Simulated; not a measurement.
**Mg2Sn: response to strain**

Aim: deform Mg2Sn (zz strain of +1 %) and compute stress, forces and field gradients with LAPW, PAW and all-electron datasets made for the crystal.

Program: an electronic-structure code. Level of theory: DFT LDA, scalar-relativistic. These are calculated values, not measurements.

## Step 1: Starting point

Symmetry: Fm-3m, No. 225, cubic system. The conventional cell has a = 6.759 Å, b = 6.759 Å, c = 6.759 Å, α = 90.00°, β = 90.00°, γ = 90.00°. Mg (site symmetry -43m) is surrounded by 4 Sn at 2.93 Å. Sn (site symmetry m-3m) is surrounded by 8 Mg at 2.93 Å.

As a file:

```xyz
3
Lattice="0.0000 3.3795 3.3795 3.3795 0.0000 3.3795 3.3795 3.3795 0.0000" Properties=species:S:1:pos:R:3 pbc="T T T"
Mg    1.6898    1.6898    1.6898
Mg    5.0693    5.0693    5.0693
Sn    0.0000    0.0000    0.0000
```

Atoms are numbered in the order of the input: Mg1, Mg2, Sn3.

## Step 2: After the deformation

Space group Fm-3m before, I4/mmm after.

## Step 3: All-electron LAPW

Contents of input.yaml:

```yaml
crystal:
  lattice:
    - [0.0, 3.3795, 3.413295]
    - [3.3795, 0.0, 3.413295]
    - [3.3795, 3.3795, 0.0]
  atoms:
    - { symbol: Mg, position: [0.25, 0.25, 0.25] }
    - { symbol: Mg, position: [0.75, 0.75, 0.75] }
    - { symbol: Sn, position: [0.0, 0.0, 0.0] }
kpoints:
  mp_grid: { grid: [11, 11, 11] }
  band_path:
    path:
      - [0.0, 0.0, 0.0]
      - [0.0, 0.5, 0.5]
      - [0.25, 0.75, 0.5]
      - [0.0, 0.5, 0.0]
      - [0.0, 0.0, 0.0]
      - [0.5, 0.5, 0.0]
      - [0.3725370062, 0.6274629938, 0.0]
      - [-0.3725370062, 0.3725370062, 0.0]
      - [0.0, 0.0, 0.0]
    npoints: 5
scf:
  occupations: { method: fermi_dirac, width: 0.08 }
hamiltonian:
  xc: lda
  pseudopotentials: { kind: all_electron, lapw: { basis_error: 0.0005 } }
output:
  forces: true
  stress: true
  eigenvalues: true
```

On the command line:

```bash
> dft run input.yaml --threads 1 --pin off --max-ram 4096MiB --backend cpu --events-out ev --progress --plain --runs-dir out
```

Output:

```text
LAPW: plane waves up to 7.187 Å⁻¹, error target 5.0e-4 eV per atom; small_component_spin mean_spin; Mg in spheres of 1.332 Å, 10 of its electrons in bands, Dirac shells []; Sn in spheres of 1.605 Å, 22 of its electrons in bands, Dirac shells []
Engine: dft
Pseudopotentials: kind: all_electron
Pseudopotential: Mg, LAPW, valence charge 10, Koelling and Harmon's equation, gaussian nucleus
Pseudopotential: Sn, LAPW, valence charge 22, Koelling and Harmon's equation, gaussian nucleus
Functional definition: SPW92
  exchange = slater_x
  correlation = pw_c
Crystal: 3 atoms, lattice volume = 77.967 Å³
Basis set: ecut = 196.7773439068599 eV, 531 PW (Γ), exchange–correlation at level 2
Bands: 26, of which v1, the nominal top of the filled ones, is band 21 counted from 1 (20 counted from 0)
Symmetry: 16 space group operations
Space group: I4/mmm (ITA 139), of the structure as read, at distance tolerance 4.3e-5 Å
k-points: 126 of 1331
Non-local potential: Mg, projectors of the file, none
Non-local potential: Sn, projectors of the file, none
Initial density: superposition of atomic densities (chi_scale 0.1, normalization cell, long waves kept (reshape's long-wave potential 0.00 eV rms))
Initial wavefunctions: plane waves of lowest kinetic energy (no species holds an atomic orbital)
Functional: x = slater, c = lda
iter 1 solved again at ethr=2.62e-3 eV; its pass at ethr=1.00e-1 eV (dr2=1.10e0 eV) is discarded
SCF iter   1: F=—  HF=-178804.457763 eV  |F-HF|=—  |Δ(HF+E_count)|=         —  Δρ=2.34e-2  dr2=1.10e0  ethr=2.62e-3  ⟨swp⟩=2.0  Hψ=22127  notcnv=0
preconditioner: auto → none  [insulator: Δε(μ)=0.349 eV  Ē_g=7.508 eV  σ=0.080 eV  W_gap=0.79  n_scr=14 (ndim 8)  ℏωp=11.9 eV  f_vac=0.023  D(μ)=0.04/eV (n_scr^D=0)  ε∞_Penn≈3.5]
iter 2 solved again at ethr=8.46e-5 eV; its pass at ethr=2.62e-3 eV (dr2=3.55e-2 eV) is discarded
SCF iter   2: F=—  HF=-178804.115751 eV  |F-HF|=—  |Δ(HF+E_count)|=   3.42e-1  Δρ=5.76e-3  dr2=3.55e-2  ethr=8.46e-5  ⟨swp⟩=2.0  Hψ=16723  notcnv=0
SCF iter   3: F=—  HF=-178804.099910 eV  |F-HF|=—  |Δ(HF+E_count)|=   1.58e-2  Δρ=2.40e-3  dr2=7.82e-3  ethr=8.46e-5  ⟨swp⟩=2.0  Hψ=9362  notcnv=0
SCF iter   4: F=—  HF=-178804.097813 eV  |F-HF|=—  |Δ(HF+E_count)|=   2.10e-3  Δρ=5.62e-4  dr2=1.75e-4  ethr=1.86e-5  ⟨swp⟩=2.0  Hψ=9362  notcnv=0
SCF iter   5: F=—  HF=-178804.097713 eV  |F-HF|=—  |Δ(HF+E_count)|=   1.00e-4  Δρ=6.79e-5  dr2=2.94e-6  ethr=4.17e-7  ⟨swp⟩=2.1  Hψ=9373  notcnv=0
SCF iter   6: F=—  HF=-178804.097713 eV  |F-HF|=—  |Δ(HF+E_count)|=   5.70e-7  Δρ=9.67e-6  dr2=6.66e-8  ethr=7.00e-9  ⟨swp⟩=2.4  Hψ=9457  notcnv=0
SCF iter   7: F=-178804.097713 eV  HF=-178804.097713 eV  |F-HF|=3.49e-10  |Δ(HF+E_count)|=   4.71e-8  Δρ=1.33e-6  dr2=1.12e-9  ethr=1.59e-10  ⟨swp⟩=2.8  Hψ=9557  notcnv=0
SCF 1 converged in 7 iterations: F = -178804.097713 eV  dr2 = 1.12e-9
NSCF: frozen V_eff on 41 k-points
SCF converged after 7 iterations
Free energy (F): -178804.097713 eV
Harris-Foulkes:  -178804.097713 eV  (|F-HF|=3.49e-10)
Internal energy: -178804.090579 eV  (E = F + TS)
E sigma→0 (E₀):  -178804.094146 eV
Entropy (-TS):   -0.007135 eV (-2.378 meV/atom)
Fermi energy:    7.538771 eV
--- Per-component energies (eV) ---
  E_band       = -1506.971497
  E_kinetic    = 187442.518191
  E_xc         = -5200.930984
  E_electrostatic = -361045.677786  (all electrons and nuclei)
  E_smearing   = -0.007135  (= −TS)
  E_closure    = 0.000000  (closes the sum)
  E_atoms      = -178795.403466  (free atoms, spherical and without spin; not in F)
  Σ components = -178804.097713   (vs F -178804.097713, Δ=0.00e0)
  Basis errors (estimates in eV, not in F): energy 1.8e-4 per atom: plane waves 1.7e-4 (9.7e-5 summed), levels above the bands 1.6e-26, relativity 1.4e-9, radial functions 5.4e-6, core shells 4.7e-10; eigenvalues (radial functions only) 6.5e-7; not estimated: angular momenta, meshes, grids; target (lapw.basis_error) 5.0e-4; muffin-tin radii Mg 1.332 Å, Sn 1.605 Å
--- Forces (eV/Å), atoms counted from 1 ---
  atom   1  Mg     0.00000000     0.00000000    -0.00000000
  atom   2  Mg     0.00000000     0.00000000     0.00000000
  atom   3  Sn    -0.00000000    -0.00000000     0.00000000
  max |Σ_I F_I| component: 1.39e-17 eV/Å
--- Stress (GPa, compression-positive) ---
       -2.009289       0.000000      -0.000000
        0.000000      -2.009289      -0.000000
       -0.000000      -0.000000      -2.474518
  P = ⅓ Tr σ = -2.1644 GPa (-21.644 kbar)
--- Band table (eV; the first three rows and the last of 126) ---
  k-point 0: bands = ["-120.9060", "-76.8212", "-76.8199", "-76.8199", "-68.2706", "-68.2694", "-35.6914", "-35.6914", "-35.6900", "-35.6841", "-35.6841", "-35.6838", "-13.2940", "-13.2940", "-13.2922", "-13.2566", "-13.2543", "-1.5225", "7.5515", "7.5949", "7.5949", "8.8006", "9.7271", "9.7271", "9.7818", "11.3974"]
  k-point 1: bands = ["-120.9060", "-76.8212", "-76.8199", "-76.8199", "-68.2706", "-68.2694", "-35.6912", "-35.6912", "-35.6899", "-35.6842", "-35.6842", "-35.6840", "-13.2939", "-13.2938", "-13.2919", "-13.2565", "-13.2542", "-1.4565", "6.7412", "7.4583", "7.4902", "9.0781", "9.8948", "9.9221", "10.0206", "11.9128"]
  k-point 2: bands = ["-120.9060", "-76.8212", "-76.8199", "-76.8199", "-68.2705", "-68.2695", "-35.6908", "-35.6908", "-35.6896", "-35.6847", "-35.6847", "-35.6843", "-13.2938", "-13.2931", "-13.2914", "-13.2564", "-13.2542", "-1.2639", "5.5185", "7.2272", "7.2677", "8.7840", "10.1955", "10.2054", "11.0491", "11.9611"]
  k-point 125: bands = ["-120.9060", "-76.8212", "-76.8199", "-76.8199", "-68.2702", "-68.2698", "-35.6919", "-35.6919", "-35.6916", "-35.6837", "-35.6837", "-35.6825", "-13.2953", "-13.2880", "-13.2879", "-13.2583", "-13.2515", "0.1803", "3.0240", "5.1519", "5.5906", "7.6446", "8.1868", "14.3299", "14.3369", "14.3978"]
```

It took 43 s on 1 thread of Intel Xeon Platinum 8259CL at 2.50GHz (Skylake/Cascade Lake), shared host; peak memory 0.67 GiB.

This run gives: pressure -2.16 GPa; no gap.

## Step 4: PAW on the default files

Contents of input.yaml:

```yaml
crystal:
  lattice:
    - [0.0, 3.3795, 3.413295]
    - [3.3795, 0.0, 3.413295]
    - [3.3795, 3.3795, 0.0]
  atoms:
    - { symbol: Mg, position: [0.25, 0.25, 0.25] }
    - { symbol: Mg, position: [0.75, 0.75, 0.75] }
    - { symbol: Sn, position: [0.0, 0.0, 0.0] }
kpoints:
  mp_grid: { grid: [11, 11, 11] }
scf:
  occupations: { method: fermi_dirac, width: 0.08 }
hamiltonian:
  xc: lda
  pseudopotentials: { kind: paw }
output:
  forces: true
  stress: true
  eigenvalues: true
  efg: { contact_densities: true }
```

On the command line:

```bash
> dft run input.yaml --threads 1 --pin off --max-ram 4096MiB --backend cpu --events-out ev --progress --plain --runs-dir out
```

Output:

```text
Sn: output.efg is read without spin–orbit coupling, which moves field gradients at and beside such atoms by some per cent and up to a factor of two; PAW files take it under magnetization.noncollinear and magnetization.spin_orbit
Engine: dft
Pseudopotentials: kind: paw
Pseudopotential: Mg, paw, valence charge 10, recommended cutoff 420 eV (normal)
Pseudopotential: Sn, paw, valence charge 14, recommended cutoff 420 eV (normal)
Functional definition: SPW92
  exchange = slater_x
  correlation = pw_c
Crystal: 3 atoms, lattice volume = 77.967 Å³
Basis set: ecut = 420 eV, 1467 PW (Γ)
Bands: 21, of which v1, the nominal top of the filled ones, is band 17 counted from 1 (16 counted from 0)
Symmetry: 16 space group operations
Space group: I4/mmm (ITA 139), of the structure as read, at distance tolerance 4.3e-5 Å
k-points: 126 of 1331
Non-local potential: Mg, projectors of the file, l = 0: 3, l = 1: 2, l = 2: 1
Non-local potential: Sn, projectors of the file, l = 0: 2, l = 1: 2, l = 2: 2, l = 3: 2
PAW form: soft (Blöchl's): semilocal exchange-correlation on the pseudo side does not see the compensation charge
PAW frozen core: Mg, regenerated for the run's functional, and the local potential with it (the file was generated under x = pbe(κ = 0.804, μ = 0.2195149727645171), c = pbe(β = 0.06672455060314922))
PAW frozen core: Sn, regenerated for the run's functional, and the local potential with it (the file was generated under x = pbe(κ = 0.804, μ = 0.2195149727645171), c = pbe(β = 0.06672455060314922))
PAW one-centre angular grid: Mg, 110 points (default); XC on 64 Gauss nodes
PAW one-centre angular grid: Sn, 590 points (default); XC on 64 Gauss nodes
Initial density: superposition of atomic densities (neutral atoms: chi_scale 0, normalization atom), corrected by the library's trained network
Initial wavefunctions: pseudopotential atomic-orbital guess
Functional: x = slater, c = lda
SCF iter   1: F=—  HF=-9683.437904 eV  |F-HF|=—  |Δ(HF+E_count)|=         —  Δρ=7.45e-3  dr2=2.36e-2  ethr=1.77e-3  ⟨swp⟩=6.1  Hψ=13306  notcnv=0
preconditioner: auto → Kerker (q_TF=auto, 2.376 Å⁻¹)  [metal: Δε(μ)=0.031 eV  Ē_g=6.697 eV  σ=0.080 eV  W_gap=0.10  n_scr=14 (ndim 8)  ℏωp=11.9 eV  f_vac=0.043  D(μ)=0.36/eV (n_scr^D=0)]
SCF iter   2: F=—  HF=-9683.428641 eV  |F-HF|=—  |Δ(HF+E_count)|=   9.26e-3  Δρ=3.67e-3  dr2=8.73e-3  ethr=6.94e-5  ⟨swp⟩=2.4  Hψ=5890  notcnv=0
SCF iter   3: F=—  HF=-9683.427067 eV  |F-HF|=—  |Δ(HF+E_count)|=   1.57e-3  Δρ=9.95e-4  dr2=1.47e-3  ethr=2.57e-5  ⟨swp⟩=2.0  Hψ=4627  notcnv=0
SCF iter   4: F=—  HF=-9683.426862 eV  |F-HF|=—  |Δ(HF+E_count)|=   2.05e-4  Δρ=2.32e-4  dr2=1.13e-4  ethr=4.34e-6  ⟨swp⟩=2.0  Hψ=3010  notcnv=0
SCF iter   5: F=—  HF=-9683.426870 eV  |F-HF|=—  |Δ(HF+E_count)|=   8.19e-6  Δρ=1.25e-4  dr2=2.14e-5  ethr=3.32e-7  ⟨swp⟩=2.9  Hψ=3739  notcnv=0
SCF iter   6: F=—  HF=-9683.426871 eV  |F-HF|=—  |Δ(HF+E_count)|=   8.68e-7  Δρ=5.32e-5  dr2=5.04e-6  ethr=6.29e-8  ⟨swp⟩=2.0  Hψ=3313  notcnv=0
SCF iter   7: F=-9683.426871 eV  HF=-9683.426871 eV  |F-HF|=3.50e-8  |Δ(HF+E_count)|=   1.04e-7  Δρ=8.66e-6  dr2=8.63e-8  ethr=2.94e-10  ⟨swp⟩=4.3  Hψ=10611  notcnv=0
SCF 1 converged in 7 iterations: F = -9683.426871 eV  dr2 = 8.63e-8
SCF converged after 7 iterations
Free energy (F): -9683.426871 eV
Harris-Foulkes:  -9683.426871 eV  (|F-HF|=3.50e-8)
Internal energy: -9683.419721 eV  (E = F + TS)
E sigma→0 (E₀):  -9683.423296 eV
Entropy (-TS):   -0.007150 eV (-2.383 meV/atom)
Fermi energy:    6.655268 eV
--- Per-component energies (eV) ---
  E_band       = -834.659101
  E_kinetic    = 340.734783
  E_local      = -4406.253233  (includes V_loc(G=0)·N_el)
  E_nonlocal   = 165.136229
  E_hartree    = 1827.609935
  E_xc         = -435.837387
  E_vxc        = -172.633434  (∫ρ·V_xc dr)
  E_paw        = -4539.727945  (= ΣΔE_a)
  E_vpaw       = -416.880880  (= ΣTr[D̂ρ^β])
  E_aug_tail   = -0.000002  (compensation charges beyond the density's cutoff)
  E_ewald      = -2635.807960
  E_core_change = 0.725857  (= ΣΔE_core)
  E_smearing   = -0.007150  (= −TS)
  E_closure    = -0.000000  (closes the sum)
  Σ components = -9683.426871   (vs F -9683.426871, Δ=0.00e0)
--- Forces (eV/Å), atoms counted from 1 ---
  atom   1  Mg     0.00000000    -0.00000000    -0.00000000
  atom   2  Mg    -0.00000000    -0.00000000     0.00000000
  atom   3  Sn     0.00000000     0.00000000     0.00000000
  max |Σ_I F_I| component: 3.47e-18 eV/Å
--- Stress (GPa, compression-positive) ---
       -2.027512       0.000000      -0.000000
        0.000000      -2.027512      -0.000000
        0.000000      -0.000000      -2.492536
  P = ⅓ Tr σ = -2.1825 GPa (-21.825 kbar)
--- PAW observables at the nuclei: V_zz in 10²¹ V/m², potentials from the cell's mean, atoms counted from 1 ---
  atom   1  Mg V_zz =    +0.003725   η = 0.0000   by run symmetry: allowed
            electrostatic potential = -1099.600218 V   contact ρ = 7716.624013 e/Å³
  atom   2  Mg V_zz =    +0.003725   η = 0.0000   by run symmetry: allowed
            electrostatic potential = -1099.600218 V   contact ρ = 7716.624013 e/Å³
  atom   3  Sn V_zz =    +0.411987   η = 0.0000   by run symmetry: allowed
            electrostatic potential = -8168.866059 V   contact ρ = 1231434.605952 e/Å³
--- Band table (eV; the first three rows and the last of 126) ---
  k-point 0: bands = ["-69.1615", "-69.1603", "-36.5902", "-36.5902", "-36.5888", "-36.5829", "-36.5829", "-36.5826", "-14.1951", "-14.1951", "-14.1931", "-14.1578", "-14.1553", "-2.4051", "6.6685", "6.7119", "6.7119", "7.9164", "8.8418", "8.8418", "8.8966"]
  k-point 1: bands = ["-69.1615", "-69.1603", "-36.5901", "-36.5901", "-36.5887", "-36.5831", "-36.5831", "-36.5828", "-14.1950", "-14.1949", "-14.1929", "-14.1578", "-14.1553", "-2.3391", "5.8581", "6.5752", "6.6071", "8.1935", "9.0096", "9.0369", "9.1357"]
  k-point 2: bands = ["-69.1614", "-69.1604", "-36.5896", "-36.5896", "-36.5884", "-36.5835", "-36.5835", "-36.5831", "-14.1949", "-14.1942", "-14.1923", "-14.1577", "-14.1552", "-2.1464", "4.6356", "6.3440", "6.3846", "7.8993", "9.3103", "9.3203", "10.1639"]
  k-point 125: bands = ["-69.1611", "-69.1607", "-36.5907", "-36.5907", "-36.5904", "-36.5825", "-36.5825", "-36.5813", "-14.1963", "-14.1892", "-14.1890", "-14.1596", "-14.1525", "-0.7021", "2.1419", "4.2690", "4.7076", "6.7606", "7.3031", "13.4433", "13.4520"]
```

Wall time 12 s (1 thread of Intel Xeon Platinum 8259CL at 2.50GHz (Skylake/Cascade Lake), shared host); peak memory 0.54 GiB.


(Part 1 of 2 ends here.)
